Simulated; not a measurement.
**InAs: Ga on a In site**

Aim: put Ga on a In site into a supercell of InAs, relax it, and see where its spin, its levels and any extra charge sit.

The COD entry's cell or inner coordinates are ideal or old and differ from later refinements, so a difference from it is no clean test against experiment.

Computed with an electronic-structure code (DFT PBE, scalar-relativistic, plane waves, PAW, unless a step's input says otherwise).

### Step 1. Starting point

The structure is cubic, space group F-43m (No. 216). Conventional cell: a = 6.036 Å, b = 6.036 Å, c = 6.036 Å, α = 90.00°, β = 90.00°, γ = 90.00°. Around In (site symmetry -43m) lie 4 As at 2.61 Å. Around As (site symmetry -43m) lie 4 In at 2.61 Å.

Coordinates:

```cif
data_structure
_symmetry_space_group_name_H-M 'F-43m'
_symmetry_Int_Tables_number 216
_cell_length_a 6.0360
_cell_length_b 6.0360
_cell_length_c 6.0360
_cell_angle_alpha 90.000
_cell_angle_beta 90.000
_cell_angle_gamma 90.000
_cell_volume 219.91
loop_
_atom_site_label
_atom_site_type_symbol
_atom_site_symmetry_multiplicity
_atom_site_Wyckoff_symbol
_atom_site_fract_x
_atom_site_fract_y
_atom_site_fract_z
_atom_site_occupancy
In1 In 4 a 0.00000 0.00000 0.00000 1
As1 As 4 c 0.25000 0.75000 0.75000 1
```

The runs take a perfect supercell of 54 atoms; the defect goes to fractional position (0.000, 0.000, 0.000).

### Step 2. The perfect supercell

File input.yaml:

```yaml
crystal:
  lattice:
    - [0.0, 9.054, 9.054]
    - [9.054, 0.0, 9.054]
    - [9.054, 9.054, 0.0]
  atoms:
    - { symbol: In, position: [0.0, 0.0, 0.0] }
    - { symbol: In, position: [0.0, 0.0, 0.333333] }
    - { symbol: In, position: [0.0, 0.0, 0.666667] }
    - { symbol: In, position: [0.0, 0.333333, 0.0] }
    - { symbol: In, position: [0.0, 0.333333, 0.333333] }
    - { symbol: In, position: [0.0, 0.333333, 0.666667] }
    - { symbol: In, position: [0.0, 0.666667, 0.0] }
    - { symbol: In, position: [0.0, 0.666667, 0.333333] }
    - { symbol: In, position: [0.0, 0.666667, 0.666667] }
    - { symbol: In, position: [0.333333, 0.0, 0.0] }
    - { symbol: In, position: [0.333333, 0.0, 0.333333] }
    - { symbol: In, position: [0.333333, 0.0, 0.666667] }
    - { symbol: In, position: [0.333333, 0.333333, 0.0] }
    - { symbol: In, position: [0.333333, 0.333333, 0.333333] }
    - { symbol: In, position: [0.333333, 0.333333, 0.666667] }
    - { symbol: In, position: [0.333333, 0.666667, 0.0] }
    - { symbol: In, position: [0.333333, 0.666667, 0.333333] }
    - { symbol: In, position: [0.333333, 0.666667, 0.666667] }
    - { symbol: In, position: [0.666667, 0.0, 0.0] }
    - { symbol: In, position: [0.666667, 0.0, 0.333333] }
    - { symbol: In, position: [0.666667, 0.0, 0.666667] }
    - { symbol: In, position: [0.666667, 0.333333, 0.0] }
    - { symbol: In, position: [0.666667, 0.333333, 0.333333] }
    - { symbol: In, position: [0.666667, 0.333333, 0.666667] }
    - { symbol: In, position: [0.666667, 0.666667, 0.0] }
    - { symbol: In, position: [0.666667, 0.666667, 0.333333] }
    - { symbol: In, position: [0.666667, 0.666667, 0.666667] }
    - { symbol: As, position: [0.083333, 0.083333, 0.083333] }
    - { symbol: As, position: [0.083333, 0.083333, 0.416667] }
    - { symbol: As, position: [0.083333, 0.083333, 0.75] }
    - { symbol: As, position: [0.083333, 0.416667, 0.083333] }
    - { symbol: As, position: [0.083333, 0.416667, 0.416667] }
    - { symbol: As, position: [0.083333, 0.416667, 0.75] }
    - { symbol: As, position: [0.083333, 0.75, 0.083333] }
    - { symbol: As, position: [0.083333, 0.75, 0.416667] }
    - { symbol: As, position: [0.083333, 0.75, 0.75] }
    - { symbol: As, position: [0.416667, 0.083333, 0.083333] }
    - { symbol: As, position: [0.416667, 0.083333, 0.416667] }
    - { symbol: As, position: [0.416667, 0.083333, 0.75] }
    - { symbol: As, position: [0.416667, 0.416667, 0.083333] }
    - { symbol: As, position: [0.416667, 0.416667, 0.416667] }
    - { symbol: As, position: [0.416667, 0.416667, 0.75] }
    - { symbol: As, position: [0.416667, 0.75, 0.083333] }
    - { symbol: As, position: [0.416667, 0.75, 0.416667] }
    - { symbol: As, position: [0.416667, 0.75, 0.75] }
    - { symbol: As, position: [0.75, 0.083333, 0.083333] }
    - { symbol: As, position: [0.75, 0.083333, 0.416667] }
    - { symbol: As, position: [0.75, 0.083333, 0.75] }
    - { symbol: As, position: [0.75, 0.416667, 0.083333] }
    - { symbol: As, position: [0.75, 0.416667, 0.416667] }
    - { symbol: As, position: [0.75, 0.416667, 0.75] }
    - { symbol: As, position: [0.75, 0.75, 0.083333] }
    - { symbol: As, position: [0.75, 0.75, 0.416667] }
    - { symbol: As, position: [0.75, 0.75, 0.75] }
basis:
  ecutwfc: 420
  fft_grid_basis: typed
kpoints:
  mp_grid: { grid: [1, 1, 1] }
hamiltonian:
  xc: pbe
  pseudopotentials: { kind: paw }
scf:
  occupations: { method: gaussian, width: 0.05 }
output:
  forces: true
  stress: false
  eigenvalues: true
  bader: false
  write_density: true
  volumetric_format: npy
```

Started as:

```sh
$ dft run input.yaml --threads 8 --pin off --max-ram 16384MiB --backend cpu --events-out ev --progress --plain --runs-dir out
```

Output, shortened:

```text
Warning: the atoms were moved onto the symmetric positions of the space group found under crystal.symmetry.tolerance 1.0e-5 (fractional; no operation is sought that the atoms, as they stand in a round, miss by more than twice it, and no atom is moved by as much as it), and the run uses [...]
Warning: RAYON_NUM_THREADS=8 ignored (pool sized by the plan → 8); use --threads N
[...]
Pseudopotentials: kind: paw
Pseudopotential: In, paw, valence charge 13, recommended cutoff 420 eV (normal), In.paw
Pseudopotential: As, paw, valence charge 15, recommended cutoff 420 eV (normal), As.paw
Functional definition: PBE
[...]
Crystal: 54 atoms, lattice volume = 1484.402 Å³
Basis set: ecut = 420 eV, 29003 PW (Γ), exchange–correlation on 180×180×180 points (8 copies of the dense FFT grid, shifted against one another)
[...]
SCF iter   7: F=-282256.794206 eV  HF=-282256.794206 eV  |F-HF|=3.33e-8  |Δ(HF+E_count)|=   3.14e-7  Δρ=1.22e-6  dr2=2.08e-8  ethr=1.32e-11  ⟨swp⟩=15.0  Hψ=2706  notcnv=0
[...]
SCF converged after 7 iterations
Free energy (F): -282256.794206 eV
[...]
E sigma→0 (E₀):  -282256.755640 eV
Entropy (-TS):   -0.077131 eV (-1.428 meV/atom)
Fermi energy:    8.037832 eV
[...]
--- Forces (eV/Å), atoms counted from 1 ---
  atom   1  In    -0.00000000     0.00000000    -0.00000000
  atom   2  In    -0.00000000     0.00000000    -0.00000000
  atom   3  In    -0.00000000    -0.00000000    -0.00000000
  atom   4  In     0.00000000     0.00000000    -0.00000000
  atom   5  In    -0.00000000     0.00000000    -0.00000000
  atom   6  In     0.00000000     0.00000000    -0.00000000
  atom   7  In    -0.00000000     0.00000000    -0.00000000
  atom   8  In    -0.00000000     0.00000000    -0.00000000
[...]
--- Band table (eV) ---
[...]
```

Run time: 17 s. Hardware: 8 threads of Arm Neoverse N1, shared host; peak memory 2.2 GiB.

### Step 3. Relaxing the defect cell

Atoms within 3.2 Å of the site are nudged at random by about 0.03 Å and given small starting moments, so that symmetry and spin can break.

Changes to input.yaml since step 2:

```diff
@@ -6,3 +6,3 @@
   atoms:
-    - { symbol: In, position: [0.0, 0.0, 0.0] }
+    - { symbol: Ga, position: [-0.0010570881, -0.0007531443, 0.0068398856], spin: 0.5 }
     - { symbol: In, position: [0.0, 0.0, 0.333333] }
@@ -33,5 +33,5 @@
     - { symbol: In, position: [0.666667, 0.666667, 0.666667] }
-    - { symbol: As, position: [0.083333, 0.083333, 0.083333] }
+    - { symbol: As, position: [0.0872124753, 0.0834428159, 0.0780824111], spin: 0.5 }
     - { symbol: As, position: [0.083333, 0.083333, 0.416667] }
-    - { symbol: As, position: [0.083333, 0.083333, 0.75] }
+    - { symbol: As, position: [0.082941759, 0.0857710563, 0.749033093], spin: 0.5 }
     - { symbol: As, position: [0.083333, 0.416667, 0.083333] }
@@ -39,3 +39,3 @@
     - { symbol: As, position: [0.083333, 0.416667, 0.75] }
-    - { symbol: As, position: [0.083333, 0.75, 0.083333] }
+    - { symbol: As, position: [0.0832779741, 0.7482459307, 0.0878897718], spin: 0.5 }
     - { symbol: As, position: [0.083333, 0.75, 0.416667] }
@@ -51,3 +51,3 @@
     - { symbol: As, position: [0.416667, 0.75, 0.75] }
-    - { symbol: As, position: [0.75, 0.083333, 0.083333] }
+    - { symbol: As, position: [0.7469824745, 0.0872299122, 0.0782417208], spin: 0.5 }
     - { symbol: As, position: [0.75, 0.083333, 0.416667] }
@@ -60,2 +60,4 @@
     - { symbol: As, position: [0.75, 0.75, 0.75] }
+magnetization:
+  spin_polarized: true
 basis:
@@ -73,5 +75,10 @@
   stress: false
-  eigenvalues: true
+  eigenvalues: false
   bader: false
-  write_density: true
+  write_density: false
   volumetric_format: npy
+  populations: true
+relax:
+  adjacent_minimum: "off"
+  max_steps: 25
+  f_tol: 0.05
```

Started as:

```sh
$ dft run input.yaml --threads 8 --pin off --max-ram 16384MiB --backend cpu --events-out ev --progress --plain --runs-dir out
```

Output:

```text
settings of this run that can trade accuracy for cost: output.eigenvalues: false. Do not mix this run's numbers with those of runs without the same settings; the input reference describes each key
Warning: RAYON_NUM_THREADS=8 ignored (pool sized by the plan → 8); use --threads N
Engine: dft, aarch64-unknown-linux-gnu
[... 1 set-up line as earlier in the session ...]
Pseudopotential: Ga, paw, valence charge 13, recommended cutoff 420 eV (normal), Ga.paw
[... 3 set-up lines as earlier in the session ...]
  parameter kappa = 0.804
  parameter beta = 0.06672455060314922
  exchange = pbe_x(kappa = kappa, mu = beta*pi^2/3)
  correlation = pbe_c(beta = beta)
Crystal: 54 atoms, lattice volume = 1484.402 Å³
Basis set: ecut = 420 eV, 29003 PW (Γ), exchange–correlation on 180×180×180 points (8 copies of the dense FFT grid, shifted against one another)
Bands: 456, of which v1, the nominal top of the filled ones, is band 378 counted from 1 (377 counted from 0)
Symmetry: 1 space group operations
Space group: P1 (ITA 1), of the structure as read, at distance tolerance 1.1e-4 Å
Magnetic group: BNS 1.1 (UNI 1), of the structure as read, at distance tolerance 1.1e-4 Å
k-points: 1
Non-local potential: Ga, projectors of the file, l = 0: 2, l = 1: 2, l = 2: 3, l = 3: 1
Non-local potential: In, projectors of the file, l = 0: 2, l = 1: 2, l = 2: 2, l = 3: 2
Non-local potential: As, projectors of the file, l = 0: 2, l = 1: 2, l = 2: 3, l = 3: 1
PAW form: soft (Blöchl's): semilocal exchange-correlation on the pseudo side does not see the compensation charge
PAW one-centre angular grid: Ga, 590 points (default); XC on 64 Gauss nodes
PAW one-centre angular grid: In, 590 points (default); XC on 64 Gauss nodes
PAW one-centre angular grid: As, 590 points (default); XC on 64 Gauss nodes
Initial density: superposition of atomic densities (chi_scale 0.1, normalization cell)
Starting moments: Σ|m| = 2.5 μB on 5 of 54 sites
Initial wavefunctions: pseudopotential atomic-orbital guess
Functional: x = pbe(κ = 0.804, μ = 0.2195149727645171), c = pbe(β = 0.06672455060314922)
SCF iter   1: F=—  HF=-280450.114416 eV  |F-HF|=—  |Δ(HF+E_count)|=         —  Δρ=2.17e-2 (↑2.11e-2 ↓2.17e-2)  dr2=3.28e1  dr2_m=1.74e0  M=0.364 μB ∫|m|=0.418 μB  β_m=0.30  ethr=3.10e-3  ⟨swp⟩=7.0  Hψ=3769  notcnv=0
preconditioner: auto → Resta (q_TF=auto, 2.438 Å⁻¹)  ε∞=3.5  [insulator: Δε(μ)=0.057 eV  Ē_g=13.559 eV  σ=0.050 eV  W_gap=0.58  n_scr=338 (ndim 8)  ℏωp=21.2 eV  f_vac=0.007  D(μ)=32.44/eV (n_scr^D=180)  ε∞_Penn≈3.5]
spin=Collinear: Resta preconditioning applied to the charge; magnetization (m = ρ↑ − ρ↓) channel mixes plain (no charge-response kernel on spin).
SCF iter   2: F=—  HF=-280444.616845 eV  |F-HF|=—  |Δ(HF+E_count)|=    5.50e0  Δρ=1.48e-2 (↑1.46e-2 ↓1.48e-2)  dr2=1.33e1  dr2_m=8.59e-1  M=0.560 μB ∫|m|=0.601 μB  β_m=0.30  ethr=3.10e-3  ⟨swp⟩=2.0  Hψ=1066  notcnv=0  defer=138
preconditioner: auto → Kerker (q_TF=auto, 2.438 Å⁻¹)  [metal: Δε(μ)=0.019 eV  Ē_g=13.763 eV  σ=0.050 eV  W_gap=0.21  n_scr=338 (ndim 8)  ℏωp=21.2 eV  f_vac=0.016  D(μ)=60.37/eV (n_scr^D=530)]
spin=Collinear: Kerker preconditioning applied to the charge; magnetization (m = ρ↑ − ρ↓) channel mixes plain (no charge-response kernel on spin).
SCF iter   3: F=—  HF=-280441.790027 eV  |F-HF|=—  |Δ(HF+E_count)|=    2.83e0  Δρ=7.64e-3 (↑7.43e-3 ↓7.64e-3)  dr2=1.36e0  dr2_m=4.25e-1  M=0.493 μB ∫|m|=0.537 μB  β_m=0.30  ethr=1.76e-3  ⟨swp⟩=2.0  Hψ=1006  notcnv=0  defer=138
SCF iter   4: F=—  HF=-280442.032853 eV  |F-HF|=—  |Δ(HF+E_count)|=   2.43e-1  Δρ=4.81e-3 (↑4.80e-3 ↓4.81e-3)  dr2=6.19e-1  dr2_m=2.11e-1  M=0.461 μB ∫|m|=0.499 μB  β_m=0.30  ethr=1.80e-4  ⟨swp⟩=2.0  Hψ=1824  notcnv=0  defer=138
[... 131 lines left out ...]
    - { symbol: In, position: [0.6665612052923857, 0.6668435087456894, 0.6665505543622239] }
    - { symbol: As, position: [0.07877738805491287, 0.07884526254890166, 0.07859800204509221] }
    - { symbol: As, position: [0.08287810304573019, 0.0829358078717667, 0.4171708395441858] }
    - { symbol: As, position: [0.078602855097437, 0.07868635976382896, 0.7641666960264119] }
    - { symbol: As, position: [0.0828745925984298, 0.41715815606881146, 0.0828890683404157] }
    - { symbol: As, position: [0.08282956373001965, 0.417013173698039, 0.4173286246928006] }
    - { symbol: As, position: [0.08319237923271325, 0.4167335294302378, 0.7500113124568694] }
    - { symbol: As, position: [0.07864263378860131, 0.7637940598194046, 0.07903025059630714] }
    - { symbol: As, position: [0.08323988371764973, 0.7502284466414519, 0.416517477563678] }
    - { symbol: As, position: [0.08314740967461659, 0.7502632966464025, 0.7501832718769785] }
    - { symbol: As, position: [0.4171193182775831, 0.08287346400073281, 0.08285623797532149] }
    - { symbol: As, position: [0.4169549317343678, 0.08296851396788407, 0.417194557801414] }
    - { symbol: As, position: [0.4166733292200567, 0.08326145593327366, 0.749985399745362] }
    - { symbol: As, position: [0.4170647155729903, 0.41721243872631475, 0.08287922958187377] }
    - { symbol: As, position: [0.4165666047291813, 0.4165626869858575, 0.4164998358537003] }
    - { symbol: As, position: [0.41650326002313864, 0.4165999888802805, 0.7504262957419199] }
    - { symbol: As, position: [0.4166653980121102, 0.750118235474676, 0.08313356769872915] }
    - { symbol: As, position: [0.41653945643761536, 0.7504166320695237, 0.41654277217904057] }
    - { symbol: As, position: [0.41652668928606673, 0.7502557758848613, 0.7501311327218048] }
    - { symbol: As, position: [0.7637019284860369, 0.07895914662125686, 0.07863921220204223] }
    - { symbol: As, position: [0.7502675602580464, 0.08324911559904119, 0.4162364565960243] }
    - { symbol: As, position: [0.7501229937667901, 0.08327190444570293, 0.7500107284200943] }
    - { symbol: As, position: [0.7501087281945016, 0.4168108734730096, 0.0830322936699065] }
    - { symbol: As, position: [0.7503647005335812, 0.4165902772776879, 0.41651004182126294] }
    - { symbol: As, position: [0.7500756858591906, 0.4167898100885923, 0.750000165967571] }
    - { symbol: As, position: [0.7501666471650543, 0.7501778294276527, 0.08311538062871748] }
    - { symbol: As, position: [0.7500385309648795, 0.7503023347340855, 0.41649185841300373] }
    - { symbol: As, position: [0.7500542019572431, 0.7501897580852481, 0.7498036506051616] }
--- Löwdin populations: 54 sites ---
  site symbol       q [e]    m [muB]
     0     Ga     12.8957    -0.0000
     1     In     12.6660    -0.0000
     2     In     12.6660    -0.0000
     3     In     12.6661    -0.0000
     4     In     12.6647    -0.0000
     5     In     12.6660    -0.0000
     6     In     12.6661    -0.0000
     7     In     12.6660    -0.0000
     8     In     12.6664    -0.0000
     9     In     12.6661    -0.0000
    10     In     12.6647    -0.0000
    11     In     12.6660    -0.0000
    12     In     12.6648    -0.0000
    13     In     12.6647    -0.0000
    14     In     12.6630    -0.0000
    15     In     12.6661    -0.0000
    16     In     12.6629    -0.0000
    17     In     12.6630    -0.0000
    18     In     12.6661    -0.0000
    19     In     12.6660    -0.0000
    20     In     12.6664    -0.0000
    21     In     12.6661    -0.0000
    22     In     12.6630    -0.0000
    23     In     12.6630    -0.0000
    24     In     12.6663    -0.0000
    25     In     12.6630    -0.0000
    26     In     12.6663    -0.0000
    27     As     15.2388     0.0004
    28     As     15.3020     0.0005
    29     As     15.2388     0.0004
    30     As     15.3020     0.0005
    31     As     15.3021     0.0005
    32     As     15.2979     0.0005
    33     As     15.2388     0.0004
    34     As     15.2979     0.0005
    35     As     15.2979     0.0005
    36     As     15.3020     0.0005
    37     As     15.3021     0.0005
    38     As     15.2979     0.0005
    39     As     15.3020     0.0005
    40     As     15.2988     0.0005
    41     As     15.2987     0.0005
    42     As     15.2979     0.0005
    43     As     15.2988     0.0005
    44     As     15.2979     0.0005
    45     As     15.2388     0.0004
    46     As     15.2979     0.0005
    47     As     15.2979     0.0005
    48     As     15.2979     0.0005
    49     As     15.2988     0.0005
    50     As     15.2979     0.0005
    51     As     15.2979     0.0005
    52     As     15.2979     0.0005
    53     As     15.2972     0.0005
  spilling = 0.001290 (of n_electrons = 756.000000)
settings of this run that can trade accuracy for cost: output.eigenvalues: false. Do not mix this run's numbers with those of runs without the same settings; the input reference describes each key
```

Wall time 2.1 min (8 threads of Arm Neoverse N1, shared host); peak memory 3.8 GiB.

```
step  energy from step 1 (eV)  largest force component (eV/Å)
   1                    0.000                           1.229
   2                   -0.416                           0.251
   3                   -0.435                           0.007
   4                   -0.435                           0.007
```

(Part 1 of 4 ends here.)
